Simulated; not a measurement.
**C₂H₅BClN: single points with varied inputs**

How do the results and run time of C₂H₅BClN respond when the settings are drawn wide?

The runs use an electronic-structure code, Gaussian basis; the settings change from run to run.

## 1. The geometry

An earlier PBE0-D4 in a triple-zeta def2 set relaxation fixed the geometry.

SMILES `CC(=N)BCl`, 10 atoms, charge 0, spin multiplicity 1.

Atoms are counted from 1 here; the program's logs count them from 0.

Bond lengths: C1–C2 1.499 Å, C1–H6 1.094 Å, C1–H7 1.094 Å, C1–H8 1.092 Å, C2–N3 1.278 Å, C2–B4 1.571 Å, N3–H9 1.026 Å, B4–Cl5 1.745 Å, B4–H10 1.188 Å. Angles: C2–C1–H6 110.5°, C2–C1–H7 110.6°, C2–C1–H8 111.4°, H6–C1–H7 106.2°, H6–C1–H8 109.0°, H7–C1–H8 109.0°, C1–C2–N3 124.7°, C1–C2–B4 121.6°, N3–C2–B4 113.7°, C2–N3–H9 110.9°, C2–B4–Cl5 120.4°, C2–B4–H10 121.4°, Cl5–B4–H10 118.2°.

## 2. B97M-V/def2-TZVP

Options: density fitting with cc-pVTZ-jkfit.

Contents of in.yaml:

```yaml
crystal:
  periodic: [false, false, false]
  atoms:
    - {symbol: C, position_ang: [-0.998072, -0.617410, 0.120919]}
    - {symbol: C, position_ang: [0.385115, -0.047461, 0.213687]}
    - {symbol: N, position_ang: [1.287964, -0.454803, 1.021761]}
    - {symbol: B, position_ang: [0.849564, 1.137888, -0.706466]}
    - {symbol: Cl, position_ang: [-0.247604, 1.835994, -1.869391]}
    - {symbol: H, position_ang: [-1.745907, 0.157691, 0.310824]}
    - {symbol: H, position_ang: [-1.193517, -0.988383, -0.889164]}
    - {symbol: H, position_ang: [-1.142148, -1.432635, 0.833220]}
    - {symbol: H, position_ang: [0.939931, -1.226139, 1.601229]}
    - {symbol: H, position_ang: [1.947775, 1.584059, -0.633719]}
basis:
  gaussian: {orbitals: def2-TZVP, fitting: {mean_field: cc-pVTZ-jkfit}}
hamiltonian: {xc: {name: B97M-V}}
output: {forces: true}
```

Started as:

```sh
dft run in.yaml --threads 4 --pin off --events-out ev --progress --plain --max-ram 10444MiB
```

Standard output (excerpt; [...] marks lines left out):

```text
Functional definition: B97M-V
  name "B97M-V"
  cite "Mardirossian & Head-Gordon, J. Chem. Phys. 142, 074111 (2015) doi:10.1063/1.4907719"
  cite "Becke, J. Chem. Phys. 107, 8554 (1997) doi:10.1063/1.475007"
  cite "Vydrov & Van Voorhis, J. Chem. Phys. 133, 244103 (2010) doi:10.1063/1.3521275"
  # Of w^i u^j: cxij and so on, Table III.
[...]
  gx(w, u) = cx00 + cx01*u + cx02*u^2 + (cx10 + cx11*u)*w
  gss(w, u) = css00 + css02*u^2 + css10*w + (css32*w^3 + css42*w^4)*u^2
  gos(w, u) = cos00 + cos01*u + cos03*u^3 + cos10*w + cos32*w^3*u^2
[...]
      + integral(e_c_pw_mod_opposite_spin*gos(b97_w_opposite, b97_u_opposite)) + vv10(b, c)
587 factors; integrals over basis functions are off by at most 4.7e-1 eV
[...]
mean field -16843.68024296 eV, -618.9938318722 hartree, gradient 3.0e-5 eV, S^2 0.000000; 0 other end points of the search recorded, 0 dependent functions left out
[...]
reference -16843.68030223 eV, -618.9938340502 hartree; 23, 23 occupied and 168, 168 virtual orbitals, 587 factors
Total energy: -16843.68030223 eV, -618.9938340502 hartree
Atom 0 at    -0.998072    -0.617410     0.120919 Å, force    -0.029196     0.005279    -0.017427 eV/Å
Atom 1 at     0.385115    -0.047461     0.213687 Å, force    -0.036745     0.063185    -0.077865 eV/Å
Atom 2 at     1.287964    -0.454803     1.021761 Å, force     0.037355    -0.053737     0.068536 eV/Å
Atom 3 at     0.849564     1.137888    -0.706466 Å, force    -0.011857    -0.081607     0.072669 eV/Å
Atom 4 at    -0.247604     1.835994    -1.869391 Å, force    -0.000524    -0.012134     0.010931 eV/Å
Atom 5 at    -1.745907     0.157691     0.310824 Å, force     0.093784    -0.126662    -0.046812 eV/Å
Atom 6 at    -1.193517    -0.988383    -0.889164 Å, force     0.002814     0.062973     0.151732 eV/Å
Atom 7 at    -1.142148    -1.432635     0.833220 Å, force     0.021349     0.123225    -0.107815 eV/Å
Atom 8 at     0.939931    -1.226139     1.601229 Å, force    -0.007917     0.056207    -0.057812 eV/Å
Atom 9 at     1.947775     1.584059    -0.633719 Å, force    -0.069062    -0.036729     0.003862 eV/Å
Dipole moment:    -0.387792    -0.242697     0.052702 e Å
```

Wall time 3.5 s (4 threads, shared host).

Largest force 0.165 eV/Å, dipole 2.21 D.

## 3. r2SCAN0/def2-SVP

Options: density fitting with cc-pVTZ-jkfit, a grid of angular degree 11, D3(BJ) with three-body dispersion, relativity set to none.

Edit in.yaml of step 2 so:

```diff
@@ -14,4 +14,3 @@
 basis:
-  gaussian: {orbitals: def2-TZVP, fitting: {mean_field: cc-pVTZ-jkfit}}
-hamiltonian: {xc: {name: B97M-V}}
-output: {forces: true}
+  gaussian: {orbitals: def2-SVP, fitting: {mean_field: cc-pVTZ-jkfit}, final_grid: {core_spheres: 5, valence_spheres: 4, degree: 11}}
+hamiltonian: {xc: {name: r2SCAN0}, dispersion: d3bjatm, pseudopotentials: {relativity: none}}
```

Launched as before.

Standard output (excerpt; [...] marks lines left out):

```text
Functional definition: r2SCAN0
  name "r2SCAN0"
  cite "Bursch, Neugebauer, Ehlert & Grimme, J. Chem. Phys. 156, 134105 (2022) doi:10.1063/5.0086040"
  cite "Furness, Kaplan, Ning, Perdew & Sun, J. Phys. Chem. Lett. 11, 8208 (2020) doi:10.1021/acs.jpclett.0c02405"
  cite "Furness, Kaplan, Ning, Perdew & Sun, J. Phys. Chem. Lett. 11, 9248 (2020) doi:10.1021/acs.jpclett.0c03077"
  parent r2scan
[...]
587 factors; integrals over basis functions are off by at most 1.3e-1 eV
[...]
mean field -16833.69694301 eV, -618.6269523661 hartree, gradient 7.3e-5 eV, S^2 0.000000; 0 other end points of the search recorded, 0 dependent functions left out
reference -16833.69694907 eV, -618.6269525886 hartree; 23, 23 occupied and 76, 76 virtual orbitals, 587 factors
Total energy: -16833.76744419 eV, -618.6295432367 hartree
```

Wall time 0.6 s (4 threads, shared host).

## 4. B3LYP/def2-SVP

Set apart from the defaults: charge +1, multiplicity 2, restricted open-shell orbitals, atoms shaken by 0.08 Å.

Contents of in.yaml:

```yaml
crystal:
  periodic: [false, false, false]
  atoms:
    - {symbol: C, position_ang: [-1.096922, -0.590917, 0.090638]}
    - {symbol: C, position_ang: [0.440720, -0.062749, 0.178224]}
    - {symbol: N, position_ang: [1.326007, -0.442133, 1.002332]}
    - {symbol: B, position_ang: [0.934214, 1.169679, -0.578050]}
    - {symbol: Cl, position_ang: [-0.344743, 1.715335, -2.008243]}
    - {symbol: H, position_ang: [-1.633553, 0.158668, 0.352236]}
    - {symbol: H, position_ang: [-1.173071, -1.138023, -0.907238]}
    - {symbol: H, position_ang: [-1.228238, -1.352810, 0.858729]}
    - {symbol: H, position_ang: [1.031946, -1.192251, 1.769352]}
    - {symbol: H, position_ang: [1.925416, 1.571123, -0.892877]}
basis:
  gaussian: {orbitals: def2-SVP}
total_charge: 1
magnetization: {spin_polarized: false, initial_magnetization: 1}
hamiltonian: {xc: {name: B3LYP}}
output: {forces: true}
```

Same command.

Standard output (excerpt; [...] marks lines left out):

```text
Functional definition: B3LYP
  name "B3LYP"
  cite "Stephens, Devlin, Chabalowski & Frisch, J. Phys. Chem. 98, 11623 (1994) doi:10.1021/j100096a001"
  cite "Becke, Phys. Rev. A 38, 3098 (1988) doi:10.1103/PhysRevA.38.3098"
  cite "Lee, Yang & Parr, Phys. Rev. B 37, 785 (1988) doi:10.1103/PhysRevB.37.785"
  cite "Vosko, Wilk & Nusair, Can. J. Phys. 58, 1200 (1980) doi:10.1139/p80-159"
[...]
996 factors; integrals over basis functions are off by at most 1.4e-3 eV
[...]
mean field -16826.76170798 eV, -618.3720871794 hartree, gradient 4.8e-6 eV, S^2 0.750000; 7 other end points of the search recorded, 0 dependent functions left out
[...]
reference -16826.76194789 eV, -618.3720959959 hartree; 23, 22 occupied and 76, 77 virtual orbitals, 996 factors
Total energy: -16826.76194789 eV, -618.3720959959 hartree
Atom 0 at    -1.096922    -0.590917     0.090638 Å, force     6.140301    -6.511298    -1.961209 eV/Å
Atom 1 at     0.440720    -0.062749     0.178224 Å, force    -0.100752    -1.224899     2.543982 eV/Å
Atom 2 at     1.326007    -0.442133     1.002332 Å, force    -3.422422    -2.060483     0.626637 eV/Å
Atom 3 at     0.934214     1.169679    -0.578050 Å, force    -3.681899     1.357024    -4.936558 eV/Å
Atom 4 at    -0.344743     1.715335    -2.008243 Å, force     1.727762    -0.651430     2.461912 eV/Å
Atom 5 at    -1.633553     0.158668     0.352236 Å, force    -4.265984     5.886038     1.034729 eV/Å
Atom 6 at    -1.173071    -1.138023    -0.907238 Å, force    -0.265887     1.217466     0.812434 eV/Å
Atom 7 at    -1.228238    -1.352810     0.858729 Å, force     0.040667    -0.372501     0.283309 eV/Å
Atom 8 at     1.031946    -1.192251     1.769352 Å, force     1.481800     1.435235    -1.210319 eV/Å
Atom 9 at     1.925416     1.571123    -0.892877 Å, force     2.346414     0.924848     0.345084 eV/Å
Dipole moment:     0.116700    -0.698576     0.915428 e Å
```

Run time: 3.3 s. Hardware: 4 threads, shared host.

Largest force 9.162 eV/Å.

## 5. wB97X/STO-3G

Set apart from the defaults: high accuracy.

Contents of in.yaml:

```yaml
crystal:
  periodic: [false, false, false]
  atoms:
    - {symbol: C, position_ang: [-0.998072, -0.617410, 0.120919]}
    - {symbol: C, position_ang: [0.385115, -0.047461, 0.213687]}
    - {symbol: N, position_ang: [1.287964, -0.454803, 1.021761]}
    - {symbol: B, position_ang: [0.849564, 1.137888, -0.706466]}
    - {symbol: Cl, position_ang: [-0.247604, 1.835994, -1.869391]}
    - {symbol: H, position_ang: [-1.745907, 0.157691, 0.310824]}
    - {symbol: H, position_ang: [-1.193517, -0.988383, -0.889164]}
    - {symbol: H, position_ang: [-1.142148, -1.432635, 0.833220]}
    - {symbol: H, position_ang: [0.939931, -1.226139, 1.601229]}
    - {symbol: H, position_ang: [1.947775, 1.584059, -0.633719]}
basis:
  gaussian: {orbitals: STO-3G}
hamiltonian: {xc: {name: wB97X}}
accuracy: high
```

Launched as before.

Standard output (excerpt; [...] marks lines left out):

```text
Functional definition: wB97X
  name "wB97X"
  cite "Chai & Head-Gordon, J. Chem. Phys. 128, 084106 (2008) doi:10.1063/1.2834918"
  cite "Becke, J. Chem. Phys. 107, 8554 (1997) doi:10.1063/1.475007"
[...]
  # The coefficients of nought are those of the uniform gas.
[...]
      + exact_x_lr(omega)
[...]
      + integral(e_c_pw_opposite_spin*poly(b97_u_opposite, 1, cos1, cos2, cos3, cos4))
706 factors; integrals over basis functions are off by at most 2.0e-8 eV
248 factors; integrals over basis functions are off by at most 1.2e-9 eV
[...]
mean field -16653.99746023 eV, -612.0231181785 hartree, gradient 6.1e-8 eV, S^2 0.000000; 0 other end points of the search recorded, 0 dependent functions left out
reference -16653.99745826 eV, -612.0231181061 hartree; 23, 23 occupied and 11, 11 virtual orbitals, 706 factors
Total energy: -16653.99745826 eV, -612.0231181061 hartree
```

Run time: 3.1 s. Hardware: 4 threads, shared host.

## 6. PBE0/aug-cc-pVTZ

Options: atoms shaken by 0.15 Å.

Contents of in.yaml:

```yaml
crystal:
  periodic: [false, false, false]
  atoms:
    - {symbol: C, position_ang: [-0.922257, -0.727882, 0.138425]}
    - {symbol: C, position_ang: [0.228067, 0.176652, 0.136061]}
    - {symbol: N, position_ang: [1.162231, -0.484244, 0.845820]}
    - {symbol: B, position_ang: [0.729562, 1.113524, -0.770598]}
    - {symbol: Cl, position_ang: [-0.391213, 1.945438, -2.049199]}
    - {symbol: H, position_ang: [-1.546973, -0.196081, 0.271078]}
    - {symbol: H, position_ang: [-0.823885, -1.067270, -0.986828]}
    - {symbol: H, position_ang: [-1.260569, -1.427335, 0.837515]}
    - {symbol: H, position_ang: [1.013845, -1.287661, 1.521951]}
    - {symbol: H, position_ang: [1.683922, 1.455056, -0.566762]}
basis:
  gaussian: {orbitals: aug-cc-pVTZ}
hamiltonian: {xc: {name: PBE0}}
```

Launched as before.

Standard output:

```text
Functional definition: PBE0
  name "PBE0"
  cite "Adamo & Barone, J. Chem. Phys. 110, 6158 (1999) doi:10.1063/1.478522"
  cite "Perdew, Burke & Ernzerhof, Phys. Rev. Lett. 77, 3865 (1996) doi:10.1103/PhysRevLett.77.3865"
  parent pbe
  parameter a = 0.25
  parameter kappa = 0.804
  parameter beta = 0.06672455060314922
  exchange = (1 - a)*pbe_x(kappa = kappa, mu = beta*pi^2/3) + a*exact_x
  correlation = pbe_c(beta = beta)
1530 factors; their error is unknown
mean field evaluation 1: about -16819.7535 eV, gradient 7.2e1 eV
mean field evaluation 2: about -16765.8242 eV, gradient 1.3e2 eV
mean field evaluation 4: about -16831.7190 eV, gradient 1.5e1 eV
mean field evaluation 8: about -16832.2651 eV, gradient 1.6e-1 eV
mean field evaluation 16: about -16832.2513 eV, gradient 3.2e-4 eV
mean field -16832.25128388 eV, -618.5738253728 hartree, gradient 5.8e-5 eV, S^2 0.000000; 0 other end points of the search recorded, 0 dependent functions left out
reference -16832.25133129 eV, -618.5738271153 hartree; 23, 23 occupied and 326, 326 virtual orbitals, 1530 factors
Total energy: -16832.25133129 eV, -618.5738271153 hartree
```

Wall time 3.5 s (4 threads, shared host); peak memory 0.9 GiB.

(Continued in part 2 of 2.)
